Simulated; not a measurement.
# GaPNH (triplet): SPW92, PBE, r2SCAN, PBE0, B3LYP over vertical spin and charge gaps and displaced geometries, cc-pVDZ

Aim: run GaPNH (triplet) with these functionals over vertical spin and charge gaps and displaced geometries, and hold them against the top wave-function level at the same points.

Computed with an electronic-structure code, Gaussian basis. Level: cc-pVDZ, all electrons in the functionals.

To be run: SPW92, PBE, r2SCAN, PBE0, B3LYP, at charge 0, triplet; charge 0, singlet; charge 0, quintet; charge 1, doublet; charge 1, quartet; displaced geometry v1; displaced geometry v2 (not every functional at every point).

29 further runs of the same task are left out: 7 for a known fault of the program, 10 that didn't finish, 12 set aside as unsound or not needed.

### 1 The geometry

The geometry is a PBE0/def2-TZVP stationary point (not a proven minimum). No spin-orbit coupling is included. The filled d shell of Ga may be among the frozen orbitals whatever the setting's name suggests; the logs give the count.

4 atoms, charge 0, spin multiplicity 3.

Atoms are counted from 1 here; the program's logs count them from 0.

Bond lengths: Ga1–N2 1.821 Å, Ga1–H4 1.580 Å, N2–P3 1.530 Å. Angles: N2–Ga1–H4 120.1°, Ga1–N2–P3 169.0°.

No dispersion term is added. B3LYP takes the VWN-RPA correlation.

The geometry shown and the zero of energy belong to the point charge 0, triplet. The yardstick, UCCSDT(Q), and other wave-function levels (R restricted, U unrestricted, valence and pair active spaces) come from earlier runs.

### 2 SPW92, charge 0, triplet

Input file in.yaml:

```yaml
crystal:
  periodic: [false, false, false]
  atoms:
    - {symbol: Ga, position_ang: [0.000001, -0.379916, 1.053510]}
    - {symbol: N, position_ang: [-0.000047, -0.190704, -0.757137]}
    - {symbol: P, position_ang: [0.000010, -0.326191, -2.280879]}
    - {symbol: H, position_ang: [0.000037, 0.896811, 1.984506]}
basis:
  gaussian: {orbitals: cc-pVDZ}
magnetization: {spin_polarized: true, initial_magnetization: 2}
hamiltonian: {xc: {name: SPW92}}
```

Started as:

```bash
$ dft run in.yaml --threads 1 --pin off --events-out ev --progress --plain --max-ram 2393MiB
```

The log of the run, cut to the lines that bear on the results:

```text
Functional definition: SPW92
  name "SPW92"
  cite "Dirac, Proc. Camb. Phil. Soc. 26, 376 (1930) doi:10.1017/S0305004100016108"
  cite "Slater, Phys. Rev. 81, 385 (1951) doi:10.1103/PhysRev.81.385"
  cite "Perdew & Wang, Phys. Rev. B 45, 13244 (1992) doi:10.1103/PhysRevB.45.13244"
[...]
694 factors; integrals over basis functions are off by at most 9.5e-4 eV
[...]
mean field -63041.24224649 eV, -2316.7229216699 hartree, gradient 2.6e-5 eV, S^2 2.004249; 3 other end points of the search recorded, 0 dependent functions left out
reference -63041.24227813 eV, -2316.7229228325 hartree; 28, 26 occupied and 36, 38 virtual orbitals, 694 factors
Total energy: -63041.24227813 eV, -2316.7229228325 hartree
```

Wall time 2 s (1 thread of Arm Neoverse V2, shared host).

From the report: ⟨S²⟩ of the determinant 2.004 (pure triplet: 2.00).

### 3 SPW92, charge 0, quintet

Changes to in.yaml since step 2:

```diff
@@ -9,3 +9,3 @@
   gaussian: {orbitals: cc-pVDZ}
-magnetization: {spin_polarized: true, initial_magnetization: 2}
+magnetization: {spin_polarized: true, initial_magnetization: 4}
 hamiltonian: {xc: {name: SPW92}}
```

Launched as before.

The log of the run, cut to the lines that bear on the results:

```text
Functional definition: SPW92
  name "SPW92"
  cite "Dirac, Proc. Camb. Phil. Soc. 26, 376 (1930) doi:10.1017/S0305004100016108"
  cite "Slater, Phys. Rev. 81, 385 (1951) doi:10.1103/PhysRev.81.385"
  cite "Perdew & Wang, Phys. Rev. B 45, 13244 (1992) doi:10.1103/PhysRevB.45.13244"
[...]
694 factors; integrals over basis functions are off by at most 9.5e-4 eV
[...]
mean field -63036.83568130 eV, -2316.5609833860 hartree, gradient 1.4e-5 eV, S^2 6.003051; 8 other end points of the search recorded, 0 dependent functions left out
reference -63036.83571313 eV, -2316.5609845555 hartree; 29, 25 occupied and 35, 39 virtual orbitals, 694 factors
Total energy: -63036.83571313 eV, -2316.5609845555 hartree
```

Run time: 3.1 s. Hardware: 1 thread of Arm Neoverse V2, shared host.

From the report: ⟨S²⟩ of the determinant 6.003 (pure quintet: 6.00).

From charge 0, triplet: +101.6 kcal/mol.

### 4 SPW92, displaced geometry v1

Input file in.yaml:

```yaml
crystal:
  periodic: [false, false, false]
  atoms:
    - {symbol: Ga, position_ang: [0.002338, -0.381761, 1.075731]}
    - {symbol: N, position_ang: [0.001457, -0.208691, -0.746069]}
    - {symbol: P, position_ang: [0.049478, -0.284868, -2.312424]}
    - {symbol: H, position_ang: [-0.053272, 0.875320, 1.982763]}
basis:
  gaussian: {orbitals: cc-pVDZ}
magnetization: {spin_polarized: true, initial_magnetization: 2}
hamiltonian: {xc: {name: SPW92}}
```

The command is unchanged.

The log of the run, cut to the lines that bear on the results:

```text
Functional definition: SPW92
  name "SPW92"
  cite "Dirac, Proc. Camb. Phil. Soc. 26, 376 (1930) doi:10.1017/S0305004100016108"
  cite "Slater, Phys. Rev. 81, 385 (1951) doi:10.1103/PhysRev.81.385"
  cite "Perdew & Wang, Phys. Rev. B 45, 13244 (1992) doi:10.1103/PhysRevB.45.13244"
[...]
694 factors; integrals over basis functions are off by at most 9.1e-4 eV
[...]
mean field -63041.25216970 eV, -2316.7232863412 hartree, gradient 2.1e-5 eV, S^2 2.004922; 5 other end points of the search recorded, 0 dependent functions left out
reference -63041.25220132 eV, -2316.7232875032 hartree; 28, 26 occupied and 36, 38 virtual orbitals, 694 factors
Total energy: -63041.25220132 eV, -2316.7232875032 hartree
```

Run time: 2 s. Hardware: 1 thread of Arm Neoverse V2, shared host.

From the report: ⟨S²⟩ of the determinant 2.005 (pure triplet: 2.00).

From charge 0, triplet: -0.2 kcal/mol.

### 5 SPW92, displaced geometry v2

Input file in.yaml:

```yaml
crystal:
  periodic: [false, false, false]
  atoms:
    - {symbol: Ga, position_ang: [0.064569, -0.356167, 1.044351]}
    - {symbol: N, position_ang: [-0.100353, -0.158581, -0.754702]}
    - {symbol: P, position_ang: [-0.023676, -0.326492, -2.286624]}
    - {symbol: H, position_ang: [0.059460, 0.841240, 1.996975]}
basis:
  gaussian: {orbitals: cc-pVDZ}
magnetization: {spin_polarized: true, initial_magnetization: 2}
hamiltonian: {xc: {name: SPW92}}
```

Same command.

The log of the run, cut to the lines that bear on the results:

```text
Functional definition: SPW92
  name "SPW92"
  cite "Dirac, Proc. Camb. Phil. Soc. 26, 376 (1930) doi:10.1017/S0305004100016108"
  cite "Slater, Phys. Rev. 81, 385 (1951) doi:10.1103/PhysRev.81.385"
  cite "Perdew & Wang, Phys. Rev. B 45, 13244 (1992) doi:10.1103/PhysRevB.45.13244"
[...]
694 factors; integrals over basis functions are off by at most 9.3e-4 eV
[...]
mean field -63041.23706082 eV, -2316.7227311001 hartree, gradient 3.4e-5 eV, S^2 2.004792; 3 other end points of the search recorded, 0 dependent functions left out
reference -63041.23709275 eV, -2316.7227322734 hartree; 28, 26 occupied and 36, 38 virtual orbitals, 694 factors
Total energy: -63041.23709275 eV, -2316.7227322734 hartree
```

It took 1.8 s on 1 thread of Arm Neoverse V2, shared host.

From the report: ⟨S²⟩ of the determinant 2.005 (pure triplet: 2.00).

From charge 0, triplet: +0.1 kcal/mol.

### 6 PBE, charge 0, triplet

Input file in.yaml:

```yaml
crystal:
  periodic: [false, false, false]
  atoms:
    - {symbol: Ga, position_ang: [0.000001, -0.379916, 1.053510]}
    - {symbol: N, position_ang: [-0.000047, -0.190704, -0.757137]}
    - {symbol: P, position_ang: [0.000010, -0.326191, -2.280879]}
    - {symbol: H, position_ang: [0.000037, 0.896811, 1.984506]}
basis:
  gaussian: {orbitals: cc-pVDZ}
magnetization: {spin_polarized: true, initial_magnetization: 2}
hamiltonian: {xc: {name: PBE}}
output: {orbitals: {seedname: orbitals}}
```

The command is unchanged.

The log of the run, cut to the lines that bear on the results:

```text
Functional definition: PBE
  name "PBE"
  cite "Perdew, Burke & Ernzerhof, Phys. Rev. Lett. 77, 3865 (1996) doi:10.1103/PhysRevLett.77.3865"
  parent pbe
[...]
694 factors; integrals over basis functions are off by at most 9.5e-4 eV
[...]
mean field -63156.29646991 eV, -2320.9510863938 hartree, gradient 2.2e-5 eV, S^2 2.008878; 2 other end points of the search recorded, 0 dependent functions left out
reference -63156.29650626 eV, -2320.9510877298 hartree; 28, 26 occupied and 36, 38 virtual orbitals, 694 factors
Total energy: -63156.29650626 eV, -2320.9510877298 hartree
```

Wall time 3.5 s (1 thread of Arm Neoverse V2, shared host).

From the report: ⟨S²⟩ of the determinant 2.009 (pure triplet: 2.00).

### 7 PBE, charge 0, singlet

Changes to in.yaml since step 6:

```diff
@@ -9,3 +9,3 @@
   gaussian: {orbitals: cc-pVDZ}
-magnetization: {spin_polarized: true, initial_magnetization: 2}
+magnetization: {spin_polarized: true, initial_magnetization: 0}
 hamiltonian: {xc: {name: PBE}}
```

Same command.

The log of the run, cut to the lines that bear on the results:

```text
Functional definition: PBE
  name "PBE"
  cite "Perdew, Burke & Ernzerhof, Phys. Rev. Lett. 77, 3865 (1996) doi:10.1103/PhysRevLett.77.3865"
  parent pbe
[...]
694 factors; integrals over basis functions are off by at most 9.5e-4 eV
[...]
mean field -63156.39381064 eV, -2320.9546635996 hartree, gradient 1.3e-5 eV, S^2 0.443028; 9 other end points of the search recorded, 0 dependent functions left out
reference -63156.39384544 eV, -2320.9546648785 hartree; 27, 27 occupied and 37, 37 virtual orbitals, 694 factors
Total energy: -63156.39384544 eV, -2320.9546648785 hartree
```

Wall time 7.5 s (1 thread of Arm Neoverse V2, shared host).

From the report: ⟨S²⟩ of the determinant 0.443 (pure singlet: 0.00).

From charge 0, triplet: -2.2 kcal/mol.

### 8 PBE, charge 0, quintet

Changes to in.yaml since step 7:

```diff
@@ -9,3 +9,3 @@
   gaussian: {orbitals: cc-pVDZ}
-magnetization: {spin_polarized: true, initial_magnetization: 0}
+magnetization: {spin_polarized: true, initial_magnetization: 4}
 hamiltonian: {xc: {name: PBE}}
```

The command is unchanged.

The log of the run, cut to the lines that bear on the results:

```text
Functional definition: PBE
  name "PBE"
  cite "Perdew, Burke & Ernzerhof, Phys. Rev. Lett. 77, 3865 (1996) doi:10.1103/PhysRevLett.77.3865"
  parent pbe
[...]
694 factors; integrals over basis functions are off by at most 9.5e-4 eV
[...]
mean field -63152.13197376 eV, -2320.7980439830 hartree, gradient 1.1e-5 eV, S^2 6.005418; 8 other end points of the search recorded, 0 dependent functions left out
reference -63152.13201133 eV, -2320.7980453639 hartree; 29, 25 occupied and 35, 39 virtual orbitals, 694 factors
Total energy: -63152.13201133 eV, -2320.7980453639 hartree
```

It took 6.5 s on 1 thread of Arm Neoverse V2, shared host.

From the report: ⟨S²⟩ of the determinant 6.005 (pure quintet: 6.00).

From charge 0, triplet: +96.0 kcal/mol.

### 9 PBE, charge 1, doublet

Changes to in.yaml since step 8:

```diff
@@ -9,3 +9,4 @@
   gaussian: {orbitals: cc-pVDZ}
-magnetization: {spin_polarized: true, initial_magnetization: 4}
+total_charge: 1
+magnetization: {spin_polarized: true, initial_magnetization: 1}
 hamiltonian: {xc: {name: PBE}}
```

Launched as before.

The log of the run, cut to the lines that bear on the results:

```text
Functional definition: PBE
  name "PBE"
  cite "Perdew, Burke & Ernzerhof, Phys. Rev. Lett. 77, 3865 (1996) doi:10.1103/PhysRevLett.77.3865"
  parent pbe
[...]
694 factors; integrals over basis functions are off by at most 9.5e-4 eV
[...]
mean field -63149.50691610 eV, -2320.7015748936 hartree, gradient 4.3e-5 eV, S^2 0.755985; 2 other end points of the search recorded, 0 dependent functions left out
reference -63149.50695255 eV, -2320.7015762332 hartree; 27, 26 occupied and 37, 38 virtual orbitals, 694 factors
Total energy: -63149.50695255 eV, -2320.7015762332 hartree
```

It took 3.3 s on 1 thread of Arm Neoverse V2, shared host.

From the report: ⟨S²⟩ of the determinant 0.756 (pure doublet: 0.75).

From charge 0, triplet: +156.6 kcal/mol.

### 10 PBE, charge 1, quartet

Changes to in.yaml since step 9:

```diff
@@ -10,3 +10,3 @@
 total_charge: 1
-magnetization: {spin_polarized: true, initial_magnetization: 1}
+magnetization: {spin_polarized: true, initial_magnetization: 3}
 hamiltonian: {xc: {name: PBE}}
```

Launched as before.

The log of the run, cut to the lines that bear on the results:

```text
Functional definition: PBE
  name "PBE"
  cite "Perdew, Burke & Ernzerhof, Phys. Rev. Lett. 77, 3865 (1996) doi:10.1103/PhysRevLett.77.3865"
  parent pbe
[...]
694 factors; integrals over basis functions are off by at most 9.5e-4 eV
[...]
mean field -63145.44897619 eV, -2320.5524483522 hartree, gradient 1.3e-6 eV, S^2 3.756342; 18 other end points of the search recorded, 0 dependent functions left out
reference -63145.44901425 eV, -2320.5524497511 hartree; 28, 25 occupied and 36, 39 virtual orbitals, 694 factors
Total energy: -63145.44901425 eV, -2320.5524497511 hartree
```

It took 17 s on 1 thread of Arm Neoverse V2, shared host.

From the report: ⟨S²⟩ of the determinant 3.756 (pure quartet: 3.75).

From charge 0, triplet: +250.1 kcal/mol.

### 11 PBE, displaced geometry v1

Input file in.yaml:

```yaml
crystal:
  periodic: [false, false, false]
  atoms:
    - {symbol: Ga, position_ang: [0.002338, -0.381761, 1.075731]}
    - {symbol: N, position_ang: [0.001457, -0.208691, -0.746069]}
    - {symbol: P, position_ang: [0.049478, -0.284868, -2.312424]}
    - {symbol: H, position_ang: [-0.053272, 0.875320, 1.982763]}
basis:
  gaussian: {orbitals: cc-pVDZ}
magnetization: {spin_polarized: true, initial_magnetization: 2}
hamiltonian: {xc: {name: PBE}}
output: {orbitals: {seedname: orbitals}}
```

Same command.

The log of the run, cut to the lines that bear on the results:

```text
Functional definition: PBE
  name "PBE"
  cite "Perdew, Burke & Ernzerhof, Phys. Rev. Lett. 77, 3865 (1996) doi:10.1103/PhysRevLett.77.3865"
  parent pbe
[...]
694 factors; integrals over basis functions are off by at most 9.1e-4 eV
[...]
mean field -63156.33203413 eV, -2320.9523933549 hartree, gradient 2.3e-5 eV, S^2 2.010405; 2 other end points of the search recorded, 0 dependent functions left out
reference -63156.33207038 eV, -2320.9523946872 hartree; 28, 26 occupied and 36, 38 virtual orbitals, 694 factors
Total energy: -63156.33207038 eV, -2320.9523946872 hartree
```

It took 3.3 s on 1 thread of Arm Neoverse V2, shared host.

From the report: ⟨S²⟩ of the determinant 2.010 (pure triplet: 2.00).

From charge 0, triplet: -0.8 kcal/mol.

### 12 PBE, displaced geometry v2

Input file in.yaml:

```yaml
crystal:
  periodic: [false, false, false]
  atoms:
    - {symbol: Ga, position_ang: [0.064569, -0.356167, 1.044351]}
    - {symbol: N, position_ang: [-0.100353, -0.158581, -0.754702]}
    - {symbol: P, position_ang: [-0.023676, -0.326492, -2.286624]}
    - {symbol: H, position_ang: [0.059460, 0.841240, 1.996975]}
basis:
  gaussian: {orbitals: cc-pVDZ}
magnetization: {spin_polarized: true, initial_magnetization: 2}
hamiltonian: {xc: {name: PBE}}
output: {orbitals: {seedname: orbitals}}
```

The command is unchanged.

The log of the run, cut to the lines that bear on the results:

```text
Functional definition: PBE
  name "PBE"
  cite "Perdew, Burke & Ernzerhof, Phys. Rev. Lett. 77, 3865 (1996) doi:10.1103/PhysRevLett.77.3865"
  parent pbe
[...]
694 factors; integrals over basis functions are off by at most 9.3e-4 eV
[...]
mean field -63156.28988541 eV, -2320.9508444180 hartree, gradient 3.0e-5 eV, S^2 2.010038; 4 other end points of the search recorded, 0 dependent functions left out
reference -63156.28992210 eV, -2320.9508457664 hartree; 28, 26 occupied and 36, 38 virtual orbitals, 694 factors
Total energy: -63156.28992210 eV, -2320.9508457664 hartree
```

It took 3.4 s on 1 thread of Arm Neoverse V2, shared host.

From the report: ⟨S²⟩ of the determinant 2.010 (pure triplet: 2.00).

From charge 0, triplet: +0.2 kcal/mol.

### 13 r2SCAN, charge 0, triplet

Input file in.yaml:

```yaml
crystal:
  periodic: [false, false, false]
  atoms:
    - {symbol: Ga, position_ang: [0.000001, -0.379916, 1.053510]}
    - {symbol: N, position_ang: [-0.000047, -0.190704, -0.757137]}
    - {symbol: P, position_ang: [0.000010, -0.326191, -2.280879]}
    - {symbol: H, position_ang: [0.000037, 0.896811, 1.984506]}
basis:
  gaussian: {orbitals: cc-pVDZ}
magnetization: {spin_polarized: true, initial_magnetization: 2}
hamiltonian: {xc: {name: r2SCAN}}
```

Launched as before.

The log of the run, cut to the lines that bear on the results:

```text
Functional definition: r2SCAN
  name "r2SCAN"
  cite "Furness, Kaplan, Ning, Perdew & Sun, J. Phys. Chem. Lett. 11, 8208 (2020) doi:10.1021/acs.jpclett.0c02405"
  cite "Furness, Kaplan, Ning, Perdew & Sun, J. Phys. Chem. Lett. 11, 9248 (2020) doi:10.1021/acs.jpclett.0c03077"
  parent r2scan
[...]
694 factors; integrals over basis functions are off by at most 9.5e-4 eV
[...]
mean field -63168.34742279 eV, -2321.3939507439 hartree, gradient 5.9e-5 eV, S^2 2.021398; 1 other end points of the search recorded, 0 dependent functions left out
reference -63168.34743625 eV, -2321.3939512384 hartree; 28, 26 occupied and 36, 38 virtual orbitals, 694 factors
Total energy: -63168.34743625 eV, -2321.3939512384 hartree
```

Run time: 8.5 s. Hardware: 1 thread of Arm Neoverse V2, shared host.

From the report: ⟨S²⟩ of the determinant 2.021 (pure triplet: 2.00).

### 14 r2SCAN, charge 0, singlet

Changes to in.yaml since step 13:

```diff
@@ -9,3 +9,3 @@
   gaussian: {orbitals: cc-pVDZ}
-magnetization: {spin_polarized: true, initial_magnetization: 2}
+magnetization: {spin_polarized: true, initial_magnetization: 0}
 hamiltonian: {xc: {name: r2SCAN}}
```

The command is unchanged.

The log of the run, cut to the lines that bear on the results:

```text
Functional definition: r2SCAN
  name "r2SCAN"
  cite "Furness, Kaplan, Ning, Perdew & Sun, J. Phys. Chem. Lett. 11, 8208 (2020) doi:10.1021/acs.jpclett.0c02405"
  cite "Furness, Kaplan, Ning, Perdew & Sun, J. Phys. Chem. Lett. 11, 9248 (2020) doi:10.1021/acs.jpclett.0c03077"
  parent r2scan
[...]
694 factors; integrals over basis functions are off by at most 9.5e-4 eV
[...]
mean field -63168.30193981 eV, -2321.3922792752 hartree, gradient 2.7e-6 eV, S^2 0.604192; 13 other end points of the search recorded, 0 dependent functions left out
reference -63168.30195283 eV, -2321.3922797536 hartree; 27, 27 occupied and 37, 37 virtual orbitals, 694 factors
Total energy: -63168.30195283 eV, -2321.3922797536 hartree
```

Wall time 54 s (1 thread of Arm Neoverse V2, shared host).

From the report: ⟨S²⟩ of the determinant 0.604 (pure singlet: 0.00). The determinant is far from a pure spin state, so its energy mixes those of several spin states (harmless only where they are near-degenerate, as at dissociation).

From charge 0, triplet: +1.0 kcal/mol.

### 15 r2SCAN, charge 0, quintet

Changes to in.yaml since step 14:

```diff
@@ -9,3 +9,3 @@
   gaussian: {orbitals: cc-pVDZ}
-magnetization: {spin_polarized: true, initial_magnetization: 0}
+magnetization: {spin_polarized: true, initial_magnetization: 4}
 hamiltonian: {xc: {name: r2SCAN}}
```

The command is unchanged.

The log of the run, cut to the lines that bear on the results:

```text
Functional definition: r2SCAN
  name "r2SCAN"
  cite "Furness, Kaplan, Ning, Perdew & Sun, J. Phys. Chem. Lett. 11, 8208 (2020) doi:10.1021/acs.jpclett.0c02405"
  cite "Furness, Kaplan, Ning, Perdew & Sun, J. Phys. Chem. Lett. 11, 9248 (2020) doi:10.1021/acs.jpclett.0c03077"
  parent r2scan
[...]
694 factors; integrals over basis functions are off by at most 9.5e-4 eV
[...]
mean field -63164.45639740 eV, -2321.2509581982 hartree, gradient 1.1e-5 eV, S^2 6.015003; 6 other end points of the search recorded, 0 dependent functions left out
reference -63164.45641084 eV, -2321.2509586921 hartree; 29, 25 occupied and 35, 39 virtual orbitals, 694 factors
Total energy: -63164.45641084 eV, -2321.2509586921 hartree
```

Wall time 15 s (1 thread of Arm Neoverse V2, shared host).

From the report: ⟨S²⟩ of the determinant 6.015 (pure quintet: 6.00).

From charge 0, triplet: +89.7 kcal/mol.

### 16 r2SCAN, charge 1, doublet

Changes to in.yaml since step 15:

```diff
@@ -9,3 +9,4 @@
   gaussian: {orbitals: cc-pVDZ}
-magnetization: {spin_polarized: true, initial_magnetization: 4}
+total_charge: 1
+magnetization: {spin_polarized: true, initial_magnetization: 1}
 hamiltonian: {xc: {name: r2SCAN}}
```

Launched as before.

The log of the run, cut to the lines that bear on the results:

```text
Functional definition: r2SCAN
  name "r2SCAN"
  cite "Furness, Kaplan, Ning, Perdew & Sun, J. Phys. Chem. Lett. 11, 8208 (2020) doi:10.1021/acs.jpclett.0c02405"
  cite "Furness, Kaplan, Ning, Perdew & Sun, J. Phys. Chem. Lett. 11, 9248 (2020) doi:10.1021/acs.jpclett.0c03077"
  parent r2scan
[...]
694 factors; integrals over basis functions are off by at most 9.5e-4 eV
[...]
mean field -63161.41181212 eV, -2321.1390717528 hartree, gradient 3.4e-5 eV, S^2 0.765673; 2 other end points of the search recorded, 0 dependent functions left out
reference -63161.41182598 eV, -2321.1390722621 hartree; 27, 26 occupied and 37, 38 virtual orbitals, 694 factors
Total energy: -63161.41182598 eV, -2321.1390722621 hartree
```

Run time: 9 s. Hardware: 1 thread of Arm Neoverse V2, shared host.

From the report: ⟨S²⟩ of the determinant 0.766 (pure doublet: 0.75).

From charge 0, triplet: +159.9 kcal/mol.

(Continued in part 2 of 3.)
